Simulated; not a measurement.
# CO on a Si(100) slab cut from the P6_3/mmc phase: a line through an energy map

One line of a two-coordinate grid on CO on a Si(100) slab cut from the P6_3/mmc phase (16 atoms of substrate and one adsorbate in a 2 × 1 cell): tilt of the C17-O18 axis from the surface normal is varied, at azimuth of the C17-O18 axis from the first surface vector = 210°.

Computed with an electronic-structure code (DFT PBE, scalar-relativistic, plane waves, PAW, unless a step's input says otherwise).

43 further runs of the same task are left out: 43 set aside as unsound or not needed. Runs told in other sessions of the task aren't counted.

## 1. The system as given

The structure is triclinic, space group P1 (No. 1). Conventional cell: a = 6.365 Å, b = 7.702 Å, c = 22.253 Å, α = 90.00°, β = 90.00°, γ = 90.00°. Si (site symmetry 1) has 3 Si at 2.36 to 2.38 Å in its first shell of neighbours. Si (site symmetry 1) is surrounded by 4 Si at 2.36 to 2.38 Å. Only part of the 18 independent sites is listed.

Structure file:

```cif
data_structure
_symmetry_space_group_name_H-M 'P 1'
_symmetry_Int_Tables_number 1
_cell_length_a 7.7022
_cell_length_b 6.3647
_cell_length_c 22.2525
_cell_angle_alpha 90.000
_cell_angle_beta 90.000
_cell_angle_gamma 90.000
_cell_volume 1090.86
loop_
_atom_site_label
_atom_site_type_symbol
_atom_site_fract_x
_atom_site_fract_y
_atom_site_fract_z
_atom_site_occupancy
Si1 Si 0.00000 0.93707 0.17975 1
Si2 Si 0.50000 0.93707 0.17975 1
Si3 Si 0.00000 0.56293 0.17975 1
Si4 Si 0.50000 0.56293 0.17975 1
Si5 Si 0.25000 0.43707 0.22971 1
Si6 Si 0.75000 0.43707 0.22971 1
Si7 Si 0.25000 0.06293 0.22971 1
Si8 Si 0.75000 0.06293 0.22971 1
Si9 Si 0.25000 0.93330 0.33026 1
Si10 Si 0.75000 0.93330 0.33026 1
Si11 Si 0.25000 0.56670 0.33026 1
Si12 Si 0.75000 0.56670 0.33026 1
Si13 Si 0.00000 0.42599 0.37086 1
Si14 Si 0.50000 0.42599 0.37086 1
Si15 Si 0.00000 0.07401 0.37086 1
Si16 Si 0.50000 0.07401 0.37086 1
C1 C 0.16667 0.30866 0.42434 1
O1 O 0.13291 0.28508 0.47469 1
```

This is the geometry of the first run shown, built on a cell relaxed beforehand with the same method.

## 2. Plan of the line

Atoms count from 1 in the order of the input.

CO stands on one site of a rigid substrate at a fixed height and bond length while its axis is turned; the height is held at 1.19 Å.

- tilt of the C17-O18 axis from the surface normal: 7 values from 0 to 90 °
- azimuth of the C17-O18 axis from the first surface vector: 12 values from 0 to 330 °, periodic

Nothing else is relaxed. Points are written as (first, second).

## 3. The run at (15°, 210°)

The cell repeats along c, and a dipole correction in the vacuum removes the field between the copies.

input.yaml reads:

```yaml
crystal:
  lattice:
    - [7.7021643583, 0.0, 0.0]
    - [0.0, 6.3646812258, 0.0]
    - [0.0, 0.0, 22.2525434812]
  atoms:
    - { symbol: Si, position: [0.0, 0.9370679252, 0.1797547325] }
    - { symbol: Si, position: [0.5, 0.9370679252, 0.1797547325] }
    - { symbol: Si, position: [0.0, 0.5629320748, 0.1797547325] }
    - { symbol: Si, position: [0.5, 0.5629320748, 0.1797547325] }
    - { symbol: Si, position: [0.25, 0.4370679252, 0.2297135908] }
    - { symbol: Si, position: [0.75, 0.4370679252, 0.2297135908] }
    - { symbol: Si, position: [0.25, 0.0629320748, 0.2297135908] }
    - { symbol: Si, position: [0.75, 0.0629320748, 0.2297135908] }
    - { symbol: Si, position: [0.25, 0.9333044677, 0.3302593496] }
    - { symbol: Si, position: [0.75, 0.9333044677, 0.3302593496] }
    - { symbol: Si, position: [0.25, 0.5666955323, 0.3302593496] }
    - { symbol: Si, position: [0.75, 0.5666955323, 0.3302593496] }
    - { symbol: Si, position: [0.0, 0.425990753, 0.3708584364] }
    - { symbol: Si, position: [0.5, 0.425990753, 0.3708584364] }
    - { symbol: Si, position: [0.0, 0.074009247, 0.3708584364] }
    - { symbol: Si, position: [0.5, 0.074009247, 0.3708584364] }
    - { symbol: C, position: [0.1666666667, 0.3086635843, 0.4243354693] }
    - { symbol: O, position: [0.1329090273, 0.2850779497, 0.4746880935] }
basis:
  ecutwfc: 420
kpoints:
  mp_grid: { grid: [4, 4, 1] }
hamiltonian:
  xc: pbe
  pseudopotentials: { kind: paw, paw: { folder: soft_1 } }
scf:
  occupations: { method: gaussian, width: 0.05 }
output:
  forces: true
  eigenvalues: true
efield:
  axis: 3
  dipole_correction: true
  ramp_width: 0.04
```

On the command line:

```console
> dft run input.yaml --threads 1 --pin off --max-ram 3072MiB --backend cpu --events-out ev --progress --plain --runs-dir out
```

Output (excerpt; [...] marks lines left out):

```text
Warning: RAYON_NUM_THREADS=1 ignored (pool sized by the plan → 1); use --threads N
[...]
Pseudopotentials: kind: paw
Pseudopotential: Si, paw, valence charge 4, recommended cutoff 420 eV (normal), <dir>
Pseudopotential: C, paw, valence charge 4, recommended cutoff 420 eV (normal), <dir>
Pseudopotential: O, paw, valence charge 6, recommended cutoff 420 eV (normal), <dir>
Functional definition: PBE
[...]
Crystal: 18 atoms, lattice volume = 1090.860 Å³
Basis set: ecut = 420 eV, 21327 PW (Γ), exchange–correlation on 108×90×300 points (8 copies of the dense FFT grid, shifted against one another)
Bands: 55, of which v1, the nominal top of the filled ones, is band 37 counted from 1 (36 counted from 0)
Symmetry: 1 space group operations
Space group: P1 (ITA 1), of the structure as read, at distance tolerance 1.0e-4 Å
k-points: 10 of 16 (time reversal used)
[...]
SCF iter   1: F=—  HF=-10983.753006 eV  |F-HF|=—  |Δ(HF+E_count)|=         —  Δρ=3.30e-2  dr2=1.67e1  ethr=3.10e-3  p=-0.000 e·Å  D=-6.52e-9 V/Å  ΔV_dip=0.00 eV  dr2_dipole=1.09e0  V_vac-E_F(+/−)=6.37/6.37 eV  ⟨swp⟩=9.2  Hψ=3494  notcnv=0  defer=29
[...]
SCF iter  11: F=-10980.289760 eV  HF=-10980.289760 eV  |F-HF|=3.93e-8  |Δ(HF+E_count)|=   2.35e-7  Δρ=7.22e-7  dr2=1.25e-8  ethr=1.35e-10  p=-0.042 e·Å  D=-6.98e-3 V/Å  ΔV_dip=0.16 eV  dr2_dipole=8.09e-10  V_vac-E_F(+/−)=4.90/4.75 eV  ⟨swp⟩=22.4  Hψ=4500  notcnv=0
[...]
SCF converged after 11 iterations
Free energy (F): -10980.289760 eV
[...]
E sigma→0 (E₀):  -10980.284831 eV
Entropy (-TS):   -0.009857 eV (-0.548 meV/atom)
Fermi energy:    -1.387879 eV
Dipole field:    D = -0.006960 V/Å  (p = -0.041958 e·Å, saw-weighted, corrected)
Work function:   Φ+ = 4.9027 eV   Φ− = 4.7478 eV
Levels:          The Fermi level and band energies are counted from a zero that moves with the ramp; work functions are not
[...]
--- Forces (eV/Å), atoms counted from 1 ---
  atom   1  Si    -0.00234055    -0.75247675     0.57972117
  atom   2  Si    -0.02779504    -0.52805093     0.53009445
  atom   3  Si     0.03094766     0.78780610     0.64347267
  atom   4  Si     0.04185437     0.54297138     0.59911900
  atom   5  Si     0.12797585     0.07434370    -0.57501301
  atom   6  Si    -0.03742823    -0.03636138    -0.52578184
  atom   7  Si     0.01622920     0.02445358    -0.61250711
  atom   8  Si    -0.00474218     0.04903592    -0.59497799
[...]
--- Band table (eV; the first three rows and the last of 10) ---
[...]
```

It took 66 s on 1 thread of Arm Neoverse V1, shared host; peak memory 1 GiB.

Read from this run: work function 4.90 eV (top face), 4.75 eV (bottom face); dipole along +c -0.042 e·Å per cell.

## 4. Grid point (30°, 210°)

input.yaml: that of step 3 with these lines changed.

```diff
@@ -23,3 +23,3 @@
     - { symbol: C, position: [0.1666666667, 0.3086635843, 0.4243354693] }
-    - { symbol: O, position: [0.1329090273, 0.2850779497, 0.4746880935] }
+    - { symbol: O, position: [0.1014519152, 0.263099637, 0.4694803971] }
 basis:
```

On the command line:

```console
> dft run input.yaml --threads 1 --pin off --max-ram 3072MiB --backend cpu --events-out ev --progress --plain --runs-dir out
```

Output (excerpt; [...] marks lines left out):

```text
[...]
SCF converged after 11 iterations
Free energy (F): -10979.811804 eV
[...]
E sigma→0 (E₀):  -10979.806020 eV
Entropy (-TS):   -0.011569 eV (-0.643 meV/atom)
Fermi energy:    -1.325909 eV
Dipole field:    D = -0.000263 V/Å  (p = -0.001584 e·Å, saw-weighted, corrected)
Work function:   Φ+ = 4.7560 eV   Φ− = 4.7502 eV
Levels:          The Fermi level and band energies are counted from a zero that moves with the ramp; work functions are not
[...]
--- Forces (eV/Å), atoms counted from 1 ---
  atom   1  Si     0.00025306    -0.73953764     0.57202151
  atom   2  Si     0.00607732    -0.52072516     0.52583078
  atom   3  Si     0.02407195     0.76512622     0.62409322
  atom   4  Si     0.02812270     0.52817497     0.59063186
  atom   5  Si     0.11105611     0.07821769    -0.57376989
  atom   6  Si    -0.02425397    -0.02136390    -0.52480886
  atom   7  Si    -0.00690978     0.03367099    -0.57795180
  atom   8  Si     0.00945414     0.06400070    -0.60359415
[...]
--- Band table (eV; the first three rows and the last of 10) ---
[...]
```

Run time: 64 s. Hardware: 1 thread of Arm Neoverse V1, shared host; peak memory 1 GiB.

This gives work function 4.76 eV.

## 5. Grid point (45°, 210°)

input.yaml: that of step 4 with these lines changed.

```diff
@@ -23,3 +23,3 @@
     - { symbol: C, position: [0.1666666667, 0.3086635843, 0.4243354693] }
-    - { symbol: O, position: [0.1014519152, 0.263099637, 0.4694803971] }
+    - { symbol: O, position: [0.0744390807, 0.2442264321, 0.4611961485] }
 basis:
```

On the command line:

```console
> dft run input.yaml --threads 1 --pin off --max-ram 3072MiB --backend cpu --events-out ev --progress --plain --runs-dir out
```

Output (excerpt; [...] marks lines left out):

```text
Warning: RAYON_NUM_THREADS=1 ignored (pool sized by the plan → 1); use --threads N
[...]
[... 5 set-up lines as earlier in the session ...]
[...]
Crystal: 18 atoms, lattice volume = 1090.860 Å³
Basis set: ecut = 420 eV, 21327 PW (Γ), exchange–correlation on 108×90×300 points (8 copies of the dense FFT grid, shifted against one another)
Bands: 55, of which v1, the nominal top of the filled ones, is band 37 counted from 1 (36 counted from 0)
[... 2 set-up lines as earlier in the session ...]
k-points: 10 of 16 (time reversal used)
[...]
SCF converged after 12 iterations
Free energy (F): -10979.120781 eV
[...]
E sigma→0 (E₀):  -10979.114090 eV
Entropy (-TS):   -0.013382 eV (-0.743 meV/atom)
Fermi energy:    -1.244905 eV
Dipole field:    D = 0.009513 V/Å  (p = 0.057347 e·Å, saw-weighted, corrected)
Work function:   Φ+ = 4.5502 eV   Φ− = 4.7618 eV
Levels:          The Fermi level and band energies are counted from a zero that moves with the ramp; work functions are not
[...]
--- Forces (eV/Å), atoms counted from 1 ---
  atom   1  Si    -0.00363253    -0.74849645     0.56809160
  atom   2  Si     0.06264546    -0.46816144     0.52288161
  atom   3  Si     0.01201198     0.75823353     0.59404978
  atom   4  Si     0.00850540     0.47418744     0.57845836
  atom   5  Si     0.07912689     0.07296496    -0.53989710
  atom   6  Si     0.00295672    -0.01356499    -0.52372313
  atom   7  Si    -0.01679130     0.04438945    -0.52717695
  atom   8  Si     0.01171959     0.06796933    -0.58901086
[...]
--- Band table (eV; the first three rows and the last of 10) ---
[...]
```

Wall time 69 s (1 thread of Arm Neoverse V1, shared host); peak memory 1 GiB.

This gives work function 4.55 eV (top face), 4.76 eV (bottom face); dipole along +c 0.057 e·Å per cell.

## 6. The run at (60°, 210°)

input.yaml: that of step 5 with these lines changed.

```diff
@@ -23,3 +23,3 @@
     - { symbol: C, position: [0.1666666667, 0.3086635843, 0.4243354693] }
-    - { symbol: O, position: [0.0744390807, 0.2442264321, 0.4611961485] }
+    - { symbol: O, position: [0.0537114038, 0.2297445126, 0.4503999055] }
 basis:
```

On the command line:

```console
> dft run input.yaml --threads 1 --pin off --max-ram 3072MiB --backend cpu --events-out ev --progress --plain --runs-dir out
```

Output (excerpt; [...] marks lines left out):

```text
Warning: RAYON_NUM_THREADS=1 ignored (pool sized by the plan → 1); use --threads N
[...]
[... 5 set-up lines as earlier in the session ...]
[...]
Crystal: 18 atoms, lattice volume = 1090.860 Å³
Basis set: ecut = 420 eV, 21327 PW (Γ), exchange–correlation on 108×90×300 points (8 copies of the dense FFT grid, shifted against one another)
Bands: 55, of which v1, the nominal top of the filled ones, is band 37 counted from 1 (36 counted from 0)
[... 2 set-up lines as earlier in the session ...]
k-points: 10 of 16 (time reversal used)
[...]
SCF converged after 12 iterations
Free energy (F): -10978.272090 eV
[...]
E sigma→0 (E₀):  -10978.265583 eV
Entropy (-TS):   -0.013015 eV (-0.723 meV/atom)
Fermi energy:    -1.145434 eV
Dipole field:    D = 0.020781 V/Å  (p = 0.125276 e·Å, saw-weighted, corrected)
Work function:   Φ+ = 4.3076 eV   Φ− = 4.7700 eV
Levels:          The Fermi level and band energies are counted from a zero that moves with the ramp; work functions are not
[...]
--- Forces (eV/Å), atoms counted from 1 ---
  atom   1  Si    -0.00869629    -0.75867959     0.56627213
  atom   2  Si     0.09835464    -0.45273033     0.54832536
  atom   3  Si     0.01233003     0.76008844     0.55087011
  atom   4  Si    -0.02681688     0.46976414     0.58665417
  atom   5  Si     0.00703411     0.05952243    -0.49594939
  atom   6  Si     0.07453223    -0.03246835    -0.53599623
  atom   7  Si    -0.00588576     0.03815296    -0.50368850
  atom   8  Si     0.00262450     0.04180394    -0.55717134
[...]
--- Band table (eV; the first three rows and the last of 10) ---
[...]
```

Wall time 66 s (1 thread of Arm Neoverse V1, shared host); peak memory 1 GiB.

From the log: work function 4.31 eV (top face), 4.77 eV (bottom face); dipole along +c 0.125 e·Å per cell.

## 7. The run at (75°, 210°)

input.yaml: that of step 6 with these lines changed.

```diff
@@ -23,3 +23,3 @@
     - { symbol: C, position: [0.1666666667, 0.3086635843, 0.4243354693] }
-    - { symbol: O, position: [0.0537114038, 0.2297445126, 0.4503999055] }
+    - { symbol: O, position: [0.0406814413, 0.2206407974, 0.4378274143] }
 basis:
```

On the command line:

```console
> dft run input.yaml --threads 1 --pin off --max-ram 3072MiB --backend cpu --events-out ev --progress --plain --runs-dir out
```

Output (excerpt; [...] marks lines left out):

```text
[...]
SCF converged after 13 iterations
Free energy (F): -10977.092069 eV
[...]
E sigma→0 (E₀):  -10977.085165 eV
Entropy (-TS):   -0.013807 eV (-0.767 meV/atom)
Fermi energy:    -1.077452 eV
Dipole field:    D = 0.029247 V/Å  (p = 0.176314 e·Å, saw-weighted, corrected)
Work function:   Φ+ = 4.1308 eV   Φ− = 4.7816 eV
Levels:          The Fermi level and band energies are counted from a zero that moves with the ramp; work functions are not
[...]
--- Forces (eV/Å), atoms counted from 1 ---
  atom   1  Si    -0.00483974    -0.72861011     0.54648640
  atom   2  Si     0.08957959    -0.42803283     0.52489253
  atom   3  Si     0.01160588     0.76521292     0.56760776
  atom   4  Si    -0.04437678     0.47167678     0.61492843
  atom   5  Si    -0.04146853     0.03111405    -0.47174781
  atom   6  Si     0.13543323    -0.08783275    -0.51182227
  atom   7  Si     0.01339832     0.00325834    -0.52810383
  atom   8  Si     0.00283589     0.03361336    -0.55055104
[...]
--- Band table (eV; the first three rows and the last of 10) ---
[...]
```

Wall time 73 s (1 thread of Arm Neoverse V1, shared host); peak memory 1 GiB.

Read from this run: work function 4.13 eV (top face), 4.78 eV (bottom face); dipole along +c 0.176 e·Å per cell.

## 8. Grid point (90°, 210°)

input.yaml: that of step 7 with these lines changed.

```diff
@@ -23,3 +23,3 @@
     - { symbol: C, position: [0.1666666667, 0.3086635843, 0.4243354693] }
-    - { symbol: O, position: [0.0406814413, 0.2206407974, 0.4378274143] }
+    - { symbol: O, position: [0.0362371638, 0.2175356897, 0.4243354693] }
 basis:
```

On the command line:

```console
> dft run input.yaml --threads 1 --pin off --max-ram 3072MiB --backend cpu --events-out ev --progress --plain --runs-dir out
```

Output (excerpt; [...] marks lines left out):

```text
Warning: RAYON_NUM_THREADS=1 ignored (pool sized by the plan → 1); use --threads N
[...]
[... 5 set-up lines as earlier in the session ...]
[...]
Crystal: 18 atoms, lattice volume = 1090.860 Å³
Basis set: ecut = 420 eV, 21327 PW (Γ), exchange–correlation on 108×90×300 points (8 copies of the dense FFT grid, shifted against one another)
Bands: 55, of which v1, the nominal top of the filled ones, is band 37 counted from 1 (36 counted from 0)
[... 2 set-up lines as earlier in the session ...]
k-points: 10 of 16 (time reversal used)
[...]
SCF converged after 15 iterations
Free energy (F): -10974.829499 eV
[...]
E sigma→0 (E₀):  -10974.822526 eV
Entropy (-TS):   -0.013946 eV (-0.775 meV/atom)
Fermi energy:    -1.035823 eV
Dipole field:    D = 0.032259 V/Å  (p = 0.194470 e·Å, saw-weighted, corrected)
Work function:   Φ+ = 4.0600 eV   Φ− = 4.7778 eV
Levels:          The Fermi level and band energies are counted from a zero that moves with the ramp; work functions are not
[...]
--- Forces (eV/Å), atoms counted from 1 ---
  atom   1  Si     0.01862845    -0.66278182     0.51574484
  atom   2  Si     0.04768421    -0.42244699     0.46978712
  atom   3  Si     0.00719488     0.72350765     0.58704153
  atom   4  Si    -0.00482650     0.46220190     0.65702072
  atom   5  Si    -0.01491814     0.07276679    -0.45207756
  atom   6  Si     0.14776800    -0.08834347    -0.47412308
  atom   7  Si    -0.01646000    -0.07576375    -0.53179545
  atom   8  Si     0.03838845     0.01038047    -0.53201550
[...]
--- Band table (eV; the first three rows and the last of 10) ---
[...]
```

Run time: 80 s. Hardware: 1 thread of Arm Neoverse V1, shared host; peak memory 1 GiB.

Read from this run: work function 4.06 eV (top face), 4.78 eV (bottom face); dipole along +c 0.194 e·Å per cell.

## 9. Results

| tilt of the C17-O18 axis from the surface normal (°) | step | energy (eV) | slope (eV per °) | work function of the top face (eV) | dipole moment (e·Å) |
| --- | --- | --- | --- | --- | --- |
| 0 | – | 0.00 | 0.01 | 4.98 | −0.06 |
| 15 | 3 | 0.25 | 0.02 | 4.90 | −0.04 |
| 30 | 4 | 0.73 | 0.04 | 4.76 | 0.00 |
| 45 | 5 | 1.42 | 0.05 | 4.55 | 0.06 |
| 60 | 6 | 2.27 | 0.06 | 4.31 | 0.13 |
| 75 | 7 | 3.45 | 0.10 | 4.13 | 0.18 |
| 90 | 8 | 5.71 | 0.21 | 4.06 | 0.19 |

Energies count from the lowest point of the line. Rows without a step come from runs not printed here or follow by symmetry. Slopes come from the forces (and the stress, where the cell changes), not from differences of energies.

**Reading.** Along this line the energy keeps falling to 0°, the edge of the range. The highest point computed, at 90°, lies 5.71 eV above the lowest. This is one cut through a surface in two coordinates; the map's lowest point lies off it. Spin polarisation is off in the runs that give these values; a magnetic solution could lie lower.
